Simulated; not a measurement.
**ScBr3: from a guess to a relaxed structure**

The task: take a trial cell of ScBr3 to zero force and stress.

Program: an electronic-structure code. Level of theory: DFT PBE, scalar-relativistic, plane waves, PAW. These are calculated values, not measurements.

**1. The starting structure**

Symmetry: Fmm2, No. 42, orthorhombic system. Conventional cell: a = 7.154 Å, b = 7.211 Å, c = 10.163 Å, α = 90.00°, β = 90.00°, γ = 90.00°. Sc (site symmetry mm2) is surrounded by 8 Br at 3.25 to 3.61 Å. Br (site symmetry mm2) is surrounded by 4 Br at 3.35 Å and 4 Sc at 3.58 to 3.61 Å. Br (site symmetry 2) has 2 Sc at 3.25 Å in its first shell of neighbours.

Coordinates:

```
CELL_PARAMETERS angstrom
0.00000 3.60530 5.08169
3.57676 0.00000 5.08169
3.57676 3.60530 0.00000
ATOMIC_POSITIONS crystal
Sc 0.02939 0.02939 0.97061
Br 0.51367 0.51367 0.48633
Br 0.22847 0.22847 0.27153
Br 0.72847 0.72847 0.77153
```

Recipe of the guess: MgAl3 type (I4/mmm) distorted into a subgroup (Fmm2, No. 42). Its size is a rough estimate.

**2. Probe: one point on a coarse mesh**

The input, input.yaml:

```yaml
crystal:
  lattice:
    - [0.0, 3.60530009, 5.08168853]
    - [3.57676393, 0.0, 5.08168853]
    - [3.57676393, 3.60530009, 0.0]
  atoms:
    - { symbol: Sc, position: [0.02938919, 0.02938919, 0.97061081] }
    - { symbol: Br, position: [0.51367193, 0.51367193, 0.48632807] }
    - { symbol: Br, position: [0.22846944, 0.22846944, 0.27153056] }
    - { symbol: Br, position: [0.72846944, 0.72846944, 0.77153056] }
basis:
  ecutwfc: 420
kpoints:
  mp_grid: { grid: [4, 4, 4] }
hamiltonian:
  xc: pbe
scf:
  occupations: { method: gaussian, width: 0.1 }
  lower_state_search: "off"
output:
  forces: true
  stress: true
  eigenvalues: true
```

Run with:

```sh
$ dft run input.yaml --threads 1 --pin off --max-ram 2560MiB --backend cpu --events-out ev --progress --plain --runs-dir out
```

Standard output, cut to the lines that bear on the results:

```text
[...]
SCF converged after 7 iterations
Free energy (F): -10487.585358 eV
[...]
E sigma→0 (E₀):  -10487.585355 eV
Entropy (-TS):   -0.000005 eV (-0.001 meV/atom)
Fermi energy:    3.562691 eV
[...]
--- Forces (eV/Å), atoms counted from 1 ---
  atom   1  Sc     0.00000000     0.00000000     1.68234378
  atom   2  Br     0.00000000     0.00000000    -0.90416569
  atom   3  Br     0.00000000     0.00000000    -0.38909999
  atom   4  Br    -0.00000000     0.00000000    -0.38909999
[...]
--- Stress (GPa, compression-positive) ---
       -6.341752       0.000000       0.000000
        0.000000      -6.417571       0.000000
        0.000000       0.000000      -6.758006
  P = ⅓ Tr σ = -6.5058 GPa (-65.058 kbar)
--- Band table (eV; the first three rows and the last of 18) ---
  k-point 0: bands = ["-48.5111", "-27.0431", "-27.0039", "-26.9997", "-10.8845", "-9.9766", "-9.7841", "0.4176", "0.4946", "0.5223", "1.2923", "1.5676", "1.5700", "2.8824", "2.9595", "3.0069", "3.8474", "3.9126", "4.3418", "4.3529"]
[...]
```

It took 8.3 s on 1 thread of Intel Xeon at 2.50GHz (Skylake/Cascade Lake), shared host; peak memory 0.37 GiB.

The probe gives pressure -6.5 GPa, largest force 1.68 eV/Å, gap on this mesh 0.54 eV. A cheap, loose relaxation comes first.

**3. A loose first relaxation**

input.yaml: that of step 2 with these lines changed.

```diff
@@ -23 +23,6 @@
   eigenvalues: true
+relax:
+  adjacent_minimum: "off"
+  f_tol: 0.04
+  max_steps: 70
+  cell: { stress_tol: 0.4 }
```

Run with:

```sh
$ dft run input.yaml --threads 1 --pin off --max-ram 2560MiB --backend cpu --events-out ev --progress --plain --runs-dir out
```

Standard output:

```text
Warning: RAYON_NUM_THREADS=1 ignored (pool sized by the plan → 1); use --threads N
Engine: dft, x86_64-unknown-linux-gnu
Pseudopotentials: kind: paw
Pseudopotential: Sc, paw, valence charge 11, recommended cutoff 420 eV (normal), Sc.paw
Pseudopotential: Br, paw, valence charge 7, recommended cutoff 420 eV (normal), Br.paw
Functional definition: PBE
  parameter kappa = 0.804
  parameter beta = 0.06672455060314922
  exchange = pbe_x(kappa = kappa, mu = beta*pi^2/3)
  correlation = pbe_c(beta = beta)
Crystal: 4 atoms, lattice volume = 131.060 Å³
Basis set: ecut = 420 eV, 2567 PW (Γ), exchange–correlation on 90×90×72 points (8 copies of the dense FFT grid, shifted against one another)
Bands: 20, of which v1, the nominal top of the filled ones, is band 16 counted from 1 (15 counted from 0)
Symmetry: 4 space group operations
Space group: Fmm2 (ITA 42), of the structure as read, at distance tolerance 5.1e-5 Å
k-points: 18 of 64 (time reversal used)
Non-local potential: Sc, projectors of the file, l = 0: 3, l = 1: 2, l = 2: 3, l = 3: 1
Non-local potential: Br, projectors of the file, l = 0: 2, l = 1: 2, l = 2: 2
PAW form: soft (Blöchl's): semilocal exchange-correlation on the pseudo side does not see the compensation charge
PAW one-centre angular grid: Sc, 590 points (default); XC on 64 Gauss nodes
PAW one-centre angular grid: Br, 110 points (default); XC on 64 Gauss nodes
Initial density: superposition of atomic densities (neutral atoms: chi_scale 0, normalization atom), corrected by the library's trained network
Initial wavefunctions: pseudopotential atomic-orbital guess
Functional: x = pbe(κ = 0.804, μ = 0.2195149727645171), c = pbe(β = 0.06672455060314922)
SCF iter   1: F=—  HF=-10487.583284 eV  |F-HF|=—  |Δ(HF+E_count)|=         —  Δρ=3.72e-3  dr2=1.47e-2  ethr=1.77e-3  ⟨swp⟩=6.1  Hψ=1726  notcnv=0
preconditioner: auto → Resta (q_TF=auto, 2.157 Å⁻¹)  ε∞=9.4  [insulator: Δε(μ)=0.544 eV  Ē_g=5.493 eV  σ=0.100 eV  W_gap=1.00  n_scr=22 (ndim 8)  ℏωp=15.9 eV  f_vac=0.002  D(μ)=0.00/eV (n_scr^D=0)  ε∞_Penn≈9.4]
SCF iter   2: F=—  HF=-10487.584076 eV  |F-HF|=—  |Δ(HF+E_count)|=   7.93e-4  Δρ=2.01e-3  dr2=4.73e-3  ethr=4.59e-5  ⟨swp⟩=1.9  Hψ=561  notcnv=0
SCF iter   3: F=—  HF=-10487.585183 eV  |F-HF|=—  |Δ(HF+E_count)|=   1.11e-3  Δρ=2.79e-4  dr2=2.00e-4  ethr=1.48e-5  ⟨swp⟩=2.7  Hψ=660  notcnv=0
SCF iter   4: F=—  HF=-10487.585270 eV  |F-HF|=—  |Δ(HF+E_count)|=   8.67e-5  Δρ=7.88e-5  dr2=1.44e-5  ethr=6.24e-7  ⟨swp⟩=2.0  Hψ=497  notcnv=0
SCF iter   5: F=—  HF=-10487.585357 eV  |F-HF|=—  |Δ(HF+E_count)|=   8.69e-5  Δρ=2.43e-5  dr2=1.96e-6  ethr=4.51e-8  ⟨swp⟩=2.6  Hψ=644  notcnv=0
SCF iter   6: F=—  HF=-10487.585358 eV  |F-HF|=—  |Δ(HF+E_count)|=   9.39e-7  Δρ=8.93e-6  dr2=2.12e-7  ethr=6.13e-9  ⟨swp⟩=2.1  Hψ=520  notcnv=0
SCF iter   7: F=-10487.585358 eV  HF=-10487.585358 eV  |F-HF|=5.45e-9  |Δ(HF+E_count)|=   1.15e-7  Δρ=2.14e-6  dr2=8.15e-9  ethr=3.13e-10  ⟨swp⟩=6.2  Hψ=1723  notcnv=0
SCF 1 converged in 7 iterations: F = -10487.585358 eV  dr2 = 8.15e-9
relax step   1: F+E_penalty+E_count = -10487.58535783 eV  Δ(F+E_penalty+E_count) = +0.000e0 eV  max|allowed force component| = 1.682e0 eV/Å  Δτ_max = 0.0000 Å  P = -6.506 GPa  Ω = 131.060 Å³  (7 SCF iters, dr2 threshold 1.00e-7 eV, accepted)
Crystal: 4 atoms, lattice volume = 121.720 Å³
Basis set: ecut = 420 eV, 2405 PW (Γ), exchange–correlation on 90×90×72 points (8 copies of the dense FFT grid, shifted against one another)
Initial density: handed on by an earlier stage of this run
Initial wavefunctions: those handed on with the density
iter 1 solved again at ethr=1.07e-3 eV; its pass at ethr=3.10e-3 eV (dr2=3.44e-1 eV) is discarded
SCF iter   1: F=—  HF=-10488.476504 eV  |F-HF|=—  |Δ(HF+E_count)|=         —  Δρ=1.29e-2  dr2=3.43e-1  ethr=1.07e-3  ⟨swp⟩=1.0  Hψ=2260  notcnv=0
preconditioner: auto → none  [insulator: Δε(μ)=0.460 eV  Ē_g=5.763 eV  σ=0.100 eV  W_gap=1.00  n_scr=14 (ndim 8)  ℏωp=16.5 eV  f_vac=0.004  D(μ)=0.01/eV (n_scr^D=0)  ε∞_Penn≈9.2]
SCF iter   2: F=—  HF=-10488.420166 eV  |F-HF|=—  |Δ(HF+E_count)|=   5.63e-2  Δρ=4.35e-3  dr2=2.50e-2  ethr=1.07e-3  ⟨swp⟩=2.3  Hψ=630  notcnv=0
SCF iter   3: F=—  HF=-10488.418337 eV  |F-HF|=—  |Δ(HF+E_count)|=   1.83e-3  Δρ=1.54e-3  dr2=2.34e-3  ethr=7.80e-5  ⟨swp⟩=2.7  Hψ=524  notcnv=0
SCF iter   4: F=—  HF=-10488.418541 eV  |F-HF|=—  |Δ(HF+E_count)|=   2.04e-4  Δρ=3.89e-4  dr2=7.61e-5  ethr=7.30e-6  ⟨swp⟩=2.1  Hψ=504  notcnv=0
SCF iter   5: F=—  HF=-10488.418711 eV  |F-HF|=—  |Δ(HF+E_count)|=   1.71e-4  Δρ=9.57e-5  dr2=7.29e-6  ethr=2.38e-7  ⟨swp⟩=2.1  Hψ=522  notcnv=0
SCF iter   6: F=-10488.418721 eV  HF=-10488.418721 eV  |F-HF|=2.43e-8  |Δ(HF+E_count)|=   1.01e-5  Δρ=1.09e-5  dr2=1.85e-7  ethr=1.25e-9  ⟨swp⟩=5.0  Hψ=1942  notcnv=0
SCF 2 converged in 6 iterations: F = -10488.418721 eV  dr2 = 1.85e-7
relax step   2: F+E_penalty+E_count = -10488.41872139 eV  Δ(F+E_penalty+E_count) = -8.334e-1 eV  max|allowed force component| = 1.780e0 eV/Å  Δτ_max = 0.1950 Å  P = -5.096 GPa  Ω = 121.720 Å³  energy of the carried Pulay correction = +7.469e-4 eV  (6 SCF iters, dr2 threshold 4.00e-7 eV, accepted)
Crystal: 4 atoms, lattice volume = 116.312 Å³
Basis set: ecut = 420 eV, 2249 PW (Γ), exchange–correlation on 90×90×72 points (8 copies of the dense FFT grid, shifted against one another)
iter 1 solved again at ethr=6.47e-4 eV; its pass at ethr=3.10e-3 eV (dr2=2.07e-1 eV) is discarded
SCF iter   1: F=—  HF=-10489.054476 eV  |F-HF|=—  |Δ(HF+E_count)|=         —  Δρ=1.17e-2  dr2=2.08e-1  ethr=6.47e-4  ⟨swp⟩=1.0  Hψ=2214  notcnv=0
preconditioner: auto → none  [insulator: Δε(μ)=0.683 eV  Ē_g=6.199 eV  σ=0.100 eV  W_gap=1.00  n_scr=14 (ndim 8)  ℏωp=16.9 eV  f_vac=0.016  D(μ)=0.00/eV (n_scr^D=0)  ε∞_Penn≈8.4]
SCF iter   2: F=—  HF=-10489.079608 eV  |F-HF|=—  |Δ(HF+E_count)|=   2.51e-2  Δρ=1.25e-2  dr2=4.17e-1  ethr=6.47e-4  ⟨swp⟩=2.7  Hψ=720  notcnv=0
SCF iter   3: F=—  HF=-10489.009457 eV  |F-HF|=—  |Δ(HF+E_count)|=   7.02e-2  Δρ=3.62e-3  dr2=6.78e-3  ethr=6.47e-4  ⟨swp⟩=2.0  Hψ=598  notcnv=0
SCF iter   4: F=—  HF=-10489.010580 eV  |F-HF|=—  |Δ(HF+E_count)|=   1.12e-3  Δρ=1.65e-3  dr2=1.12e-3  ethr=2.12e-5  ⟨swp⟩=2.6  Hψ=596  notcnv=0
SCF iter   5: F=—  HF=-10489.011277 eV  |F-HF|=—  |Δ(HF+E_count)|=   6.97e-4  Δρ=3.26e-4  dr2=2.17e-4  ethr=3.50e-6  ⟨swp⟩=2.2  Hψ=553  notcnv=0
SCF iter   6: F=—  HF=-10489.011347 eV  |F-HF|=—  |Δ(HF+E_count)|=   7.02e-5  Δρ=8.25e-5  dr2=1.21e-5  ethr=6.78e-7  ⟨swp⟩=2.0  Hψ=492  notcnv=0
SCF iter   7: F=—  HF=-10489.011350 eV  |F-HF|=—  |Δ(HF+E_count)|=   3.49e-6  Δρ=4.00e-5  dr2=3.97e-6  ethr=3.79e-8  ⟨swp⟩=2.0  Hψ=627  notcnv=0
SCF iter   8: F=-10489.011351 eV  HF=-10489.011351 eV  |F-HF|=3.54e-8  |Δ(HF+E_count)|=   2.03e-7  Δρ=9.34e-6  dr2=1.74e-7  ethr=1.25e-9  ⟨swp⟩=3.9  Hψ=1435  notcnv=0
SCF 3 converged in 8 iterations: F = -10489.011351 eV  dr2 = 1.74e-7
relax step   3: F+E_penalty+E_count = -10489.01135072 eV  Δ(F+E_penalty+E_count) = -5.926e-1 eV  max|allowed force component| = 1.420e0 eV/Å  Δτ_max = 0.1950 Å  P = -2.836 GPa  Ω = 116.312 Å³  energy of the carried Pulay correction = +1.205e-3 eV  (8 SCF iters, dr2 threshold 4.00e-7 eV, accepted)
[... from here on, the SCF cycles and remarks between the steps are left out ...]
relax step   4: F+E_penalty+E_count = -10489.42124640 eV  Δ(F+E_penalty+E_count) = -4.099e-1 eV  max|allowed force component| = 7.554e-1 eV/Å  Δτ_max = 0.1950 Å  P = -0.057 GPa  Ω = 113.059 Å³  energy of the carried Pulay correction = +1.491e-3 eV  (8 SCF iters, dr2 threshold 4.00e-7 eV, accepted)
relax step   5: F+E_penalty+E_count = -10489.67947939 eV  Δ(F+E_penalty+E_count) = -2.582e-1 eV  max|allowed force component| = 1.411e-1 eV/Å  Δτ_max = 0.1446 Å  P = +1.431 GPa  Ω = 114.251 Å³  energy of the carried Pulay correction = +1.385e-3 eV  (8 SCF iters, dr2 threshold 4.00e-7 eV, accepted)
relax step   6: F+E_penalty+E_count = -10489.75892379 eV  Δ(F+E_penalty+E_count) = -7.944e-2 eV  max|allowed force component| = 2.762e-1 eV/Å  Δτ_max = 0.0858 Å  P = +1.733 GPa  Ω = 117.993 Å³  energy of the carried Pulay correction = +1.061e-3 eV  (8 SCF iters, dr2 threshold 4.00e-7 eV, accepted)
relax step   7: F+E_penalty+E_count = -10489.83281019 eV  Δ(F+E_penalty+E_count) = -7.389e-2 eV  max|allowed force component| = 2.300e-1 eV/Å  Δτ_max = 0.0567 Å  P = +1.224 GPa  Ω = 119.610 Å³  energy of the carried Pulay correction = +9.234e-4 eV  (7 SCF iters, dr2 threshold 4.00e-7 eV, accepted)
relax step   8: F+E_penalty+E_count = -10489.88678289 eV  Δ(F+E_penalty+E_count) = -5.397e-2 eV  max|allowed force component| = 2.316e-1 eV/Å  Δτ_max = 0.1048 Å  P = +0.499 GPa  Ω = 121.436 Å³  energy of the carried Pulay correction = +7.705e-4 eV  (7 SCF iters, dr2 threshold 4.00e-7 eV, accepted)
relax step   9: F+E_penalty+E_count = -10489.89705819 eV  Δ(F+E_penalty+E_count) = -1.028e-2 eV  max|allowed force component| = 3.540e-1 eV/Å  Δτ_max = 0.0635 Å  P = +1.366 GPa  Ω = 125.449 Å³  energy of the carried Pulay correction = +4.422e-4 eV  (7 SCF iters, dr2 threshold 4.00e-7 eV, accepted)
relax step  10: F+E_penalty+E_count = -10489.91566452 eV  Δ(F+E_penalty+E_count) = -1.861e-2 eV  max|allowed force component| = 4.176e-2 eV/Å  Δτ_max = 0.0301 Å  P = -0.130 GPa  Ω = 129.624 Å³  energy of the carried Pulay correction = +1.113e-4 eV  (7 SCF iters, dr2 threshold 4.00e-7 eV, accepted)
relax step  11: F+E_penalty+E_count = -10489.91656371 eV  Δ(F+E_penalty+E_count) = -8.992e-4 eV  max|allowed force component| = 1.014e-2 eV/Å  Δτ_max = 0.0127 Å  P = +0.035 GPa  Ω = 128.223 Å³  energy of the carried Pulay correction = +2.212e-4 eV  (7 SCF iters, dr2 threshold 1.09e-7 eV, accepted)
relax step  12: F+E_penalty+E_count = -10489.93061241 eV  Δ(F+E_penalty+E_count) = -1.405e-2 eV  max|allowed force component| = 9.565e-3 eV/Å  Δτ_max = 0.0000 Å  P = +0.221 GPa  Ω = 128.223 Å³  stress off target by 6.15e-1 GPa  SCF on the basis re-selected at this cell (its energy is not comparable with the rows above)  (5 SCF iters)
relax step  13: F+E_penalty+E_count = -10489.93890891 eV  Δ(F+E_penalty+E_count) = -8.297e-3 eV  max|allowed force component| = 1.854e-2 eV/Å  Δτ_max = 0.0221 Å  P = +0.196 GPa  Ω = 130.354 Å³  energy of the carried Pulay correction = -1.788e-4 eV  (6 SCF iters, dr2 threshold 4.00e-7 eV, accepted)
relax step  14: F+E_penalty+E_count = -10489.94216331 eV  Δ(F+E_penalty+E_count) = -3.254e-3 eV  max|allowed force component| = 4.057e-2 eV/Å  Δτ_max = 0.0585 Å  P = -0.174 GPa  Ω = 137.357 Å³  energy of the carried Pulay correction = -7.298e-4 eV  (9 SCF iters, accepted)
relax step  15: F+E_penalty+E_count = -10489.94577089 eV  Δ(F+E_penalty+E_count) = -3.608e-3 eV  max|allowed force component| = 1.442e-2 eV/Å  Δτ_max = 0.0078 Å  P = -0.012 GPa  Ω = 136.881 Å³  energy of the carried Pulay correction = -6.996e-4 eV  (6 SCF iters, dr2 threshold 1.03e-7 eV, accepted)
Basis set: ecut = 420 eV, 2679 PW (Γ), exchange–correlation on 100×100×64 points (8 copies of the dense FFT grid, shifted against one another)
iter 1 solved again at ethr=1.45e-7 eV; its pass at ethr=3.10e-3 eV (dr2=4.63e-5 eV) is discarded
SCF iter   1: F=—  HF=-10489.946355 eV  |F-HF|=—  |Δ(HF+E_count)|=         —  Δρ=6.32e-5  dr2=7.51e-7  ethr=1.45e-7  ⟨swp⟩=4.2  Hψ=3145  notcnv=0
preconditioner: auto → Resta (q_TF=auto, 2.141 Å⁻¹)  ε∞=6.0  [insulator: Δε(μ)=0.613 eV  Ē_g=6.969 eV  σ=0.100 eV  W_gap=1.00  n_scr=24 (ndim 8)  ℏωp=15.5 eV  f_vac=0.126  D(μ)=0.00/eV (n_scr^D=0)  ε∞_Penn≈6.0]
SCF iter   2: F=—  HF=-10489.946344 eV  |F-HF|=—  |Δ(HF+E_count)|=   1.13e-5  Δρ=3.30e-5  dr2=2.16e-7  ethr=2.35e-9  ⟨swp⟩=2.4  Hψ=653  notcnv=0
SCF iter   3: F=—  HF=-10489.946346 eV  |F-HF|=—  |Δ(HF+E_count)|=   2.18e-6  Δρ=4.60e-6  dr2=4.65e-8  ethr=6.75e-10  ⟨swp⟩=2.0  Hψ=620  notcnv=0
SCF iter   4: F=—  HF=-10489.946346 eV  |F-HF|=—  |Δ(HF+E_count)|=   1.81e-9  Δρ=1.20e-6  dr2=3.02e-9  ethr=1.45e-10  ⟨swp⟩=2.4  Hψ=537  notcnv=0
SCF iter   5: F=-10489.946346 eV  HF=-10489.946346 eV  |F-HF|=1.16e-9  |Δ(HF+E_count)|=   4.40e-9  Δρ=4.16e-7  dr2=7.57e-10  ethr=8.00e-12  ⟨swp⟩=4.7  Hψ=1231  notcnv=0
SCF 16 converged in 5 iterations: F = -10489.946346 eV  dr2 = 7.57e-10
relax step  16: F+E_penalty+E_count = -10489.94634604 eV  Δ(F+E_penalty+E_count) = -5.752e-4 eV  max|allowed force component| = 1.444e-2 eV/Å  Δτ_max = 0.0000 Å  P = -0.014 GPa  Ω = 136.881 Å³  stress off target by 2.12e-2 GPa  SCF on the basis re-selected at this cell (its energy is not comparable with the rows above)  (5 SCF iters)
basis re-selected at this cell: Δ(F+E_penalty+E_count) = -5.752e-4 eV, ΔP = -0.002 GPa vs the last step (what re-selecting the basis moved, of the pressure what is left beyond the Pulay correction that the steps carried, after the strain that the cell walked since its last selection, with what the two solves' SCF thresholds leave and, on support functions, any second-order correction that the steps lacked; it is no measure of the basis error at this ecutwfc). The dense FFT grid was sized anew with the basis: this SCF ran on 50×50×32 points, the steps before it on 48×48×32, so part of this shift can come from that change (see relax.cell in the input reference). This SCF's stress stands 2.12e-2 GPa from its target on what of the cell is left free (relax.cell.stress_tol is 4.00e-1 GPa) and its largest allowed force component is 1.44e-2 eV/Å (relax.f_tol is 4.00e-2 eV/Å): within both
SCF converged after 5 iterations
Free energy (F): -10489.946346 eV
Harris-Foulkes:  -10489.946346 eV  (|F-HF|=1.16e-9)
Internal energy: -10489.946345 eV  (E = F + TS)
E sigma→0 (E₀):  -10489.946345 eV
Entropy (-TS):   -0.000001 eV (-0.000 meV/atom)
Fermi energy:    3.668448 eV
--- Per-component energies (eV) ---
  E_band       = -312.954093
  E_kinetic    = 659.366632
  E_local      = -2197.423716  (includes V_loc(G=0)·N_el)
  E_nonlocal   = 291.841999
  E_hartree    = 760.996062
  E_xc         = -897.303484
  E_vxc        = -439.106737  (∫ρ·V_xc dr)
  E_paw        = -7694.619942  (= ΣΔE_a)
  E_vpaw       = -149.624636  (= ΣTr[D̂ρ^β])
  E_aug_tail   = 0.000010  (compensation charges beyond the density's cutoff)
  E_ewald      = -1412.803906
  E_smearing   = -0.000001  (= −TS)
  E_closure    = 0.000000  (closes the sum)
  Σ components = -10489.946346   (vs F -10489.946346, Δ=0.00e0)
--- Forces (eV/Å), atoms counted from 1 ---
  atom   1  Sc     0.00000000     0.00000000     0.00656347
  atom   2  Br     0.00000000     0.00000000     0.01443130
  atom   3  Br     0.00000000     0.00000000    -0.01051744
  atom   4  Br     0.00000000     0.00000000    -0.01051744
  max |Σ_I F_I| component: 4.01e-5 eV/Å
--- Stress (GPa, compression-positive) ---
       -0.009713       0.000000       0.000000
        0.000000      -0.009893       0.000000
        0.000000       0.000000      -0.021212
  P = ⅓ Tr σ = -0.0136 GPa (-0.136 kbar)
--- Band table (eV; the first three rows and the last of 18) ---
  k-point 0: bands = ["-47.9413", "-26.6371", "-26.4453", "-26.4453", "-12.3264", "-10.9383", "-10.4538", "-1.4002", "-1.4001", "-1.0780", "0.4598", "1.3833", "1.3833", "2.1385", "2.3058", "2.3058", "4.0711", "4.1530", "5.3568", "5.3568"]
  k-point 1: bands = ["-47.9412", "-26.6361", "-26.4515", "-26.4451", "-12.1308", "-11.1484", "-10.4388", "-1.1834", "-1.1396", "-0.8022", "0.2380", "1.0812", "1.2548", "1.4412", "1.8719", "2.1734", "4.1398", "4.4823", "4.6588", "5.2788"]
  k-point 2: bands = ["-47.9410", "-26.6351", "-26.4577", "-26.4448", "-11.6680", "-11.6264", "-10.4235", "-0.7876", "-0.7030", "-0.5297", "0.0937", "0.4225", "0.6010", "1.2197", "1.7697", "2.0010", "4.0399", "4.1726", "4.8130", "5.1199"]
  k-point 17: bands = ["-47.9413", "-26.6371", "-26.4453", "-26.4453", "-12.3177", "-10.9386", "-10.4724", "-1.4045", "-1.4044", "-0.8364", "0.4791", "1.3907", "1.3907", "1.6063", "2.3137", "2.3138", "4.0572", "4.0722", "5.3900", "5.3901"]
--- Relaxed structure (14 steps of the walk, 14 accepted, 2 SCFs on fresh bases) ---
  F+E_penalty+E_count = -10489.94634604 eV   max|allowed force component| = 1.444e-2 eV/Å   (the final SCF, on the basis selected at the relaxed cell)
  cell:  # Å, volume = 136.8814 Å³
    - [0.0, 3.2057450704922146, 6.65975704037166]
    - [3.205731100385526, 0.0, 6.65975704037166]
    - [3.205731100385526, 3.2057450704922146, 0.0]
  atoms:
    - { symbol: Sc, position: [0.10374017325277522, 0.10374017325277522, 0.8962598267472248] }
    - { symbol: Br, position: [0.4851530591853768, 0.4851530591853768, 0.5148469408146232] }
    - { symbol: Br, position: [0.20555338378092405, 0.205553383780924, 0.294446616219076] }
    - { symbol: Br, position: [0.7055533837809239, 0.7055533837809239, 0.7944466162190761] }
```

Run time: 2.8 min. Hardware: 1 thread of Intel Xeon at 2.50GHz (Skylake/Cascade Lake), shared host; peak memory 0.41 GiB.

The steps of the relaxation:

| step | E - E(step 1) (eV/cell) | largest force component (eV/Å) | pressure (GPa) | volume (Å³) |
| --- | --- | --- | --- | --- |
| 1 | 0.0000 | 1.6823 | -6.51 | 131.06 |
| 2 | -0.8334 | 1.7800 | -5.10 | 121.72 |
| 3 | -1.4260 | 1.4203 | -2.84 | 116.31 |
| 4 | -1.8359 | 0.7554 | -0.06 | 113.06 |
| 5 | -2.0941 | 0.1411 | 1.43 | 114.25 |
| 6 | -2.1736 | 0.2762 | 1.73 | 117.99 |
| 7 | -2.2475 | 0.2300 | 1.22 | 119.61 |
| 8 | -2.3014 | 0.2316 | 0.50 | 121.44 |
| 9 | -2.3117 | 0.3540 | 1.37 | 125.45 |
| 10 | -2.3303 | 0.0418 | -0.13 | 129.62 |
| 11 | -2.3312 | 0.0101 | 0.03 | 128.22 |
| 12 | -2.3453 | 0.0096 | 0.22 | 128.22 |
| 13 | -2.3536 | 0.0185 | 0.20 | 130.35 |
| 14 | -2.3568 | 0.0406 | -0.17 | 137.36 |
| 15 | -2.3604 | 0.0144 | -0.01 | 136.88 |
| 16 | -2.3610 | 0.0144 | -0.01 | 136.88 |

Step 1 is the start. Steps 12, 16 each repeat the geometry before them on a plane-wave basis chosen anew, so the energy can jump there without any move.

Lengths and angles in the start's conventional setting:

|  | before | after | change |
| --- | --- | --- | --- |
| a (Å) | 7.154 | 6.411 | -10.4 % |
| b (Å) | 7.211 | 6.411 | -11.1 % |
| c (Å) | 10.163 | 13.320 | +31.1 % |
| volume (Å³/atom) | 32.76 | 34.22 | +4.4 % |
| shortest distance (Å) | 3.247 | 2.641 | -18.6 % |
| space group (0.01 Å) | Fmm2 | I4mm | changed |

[end of part 1 of 2]
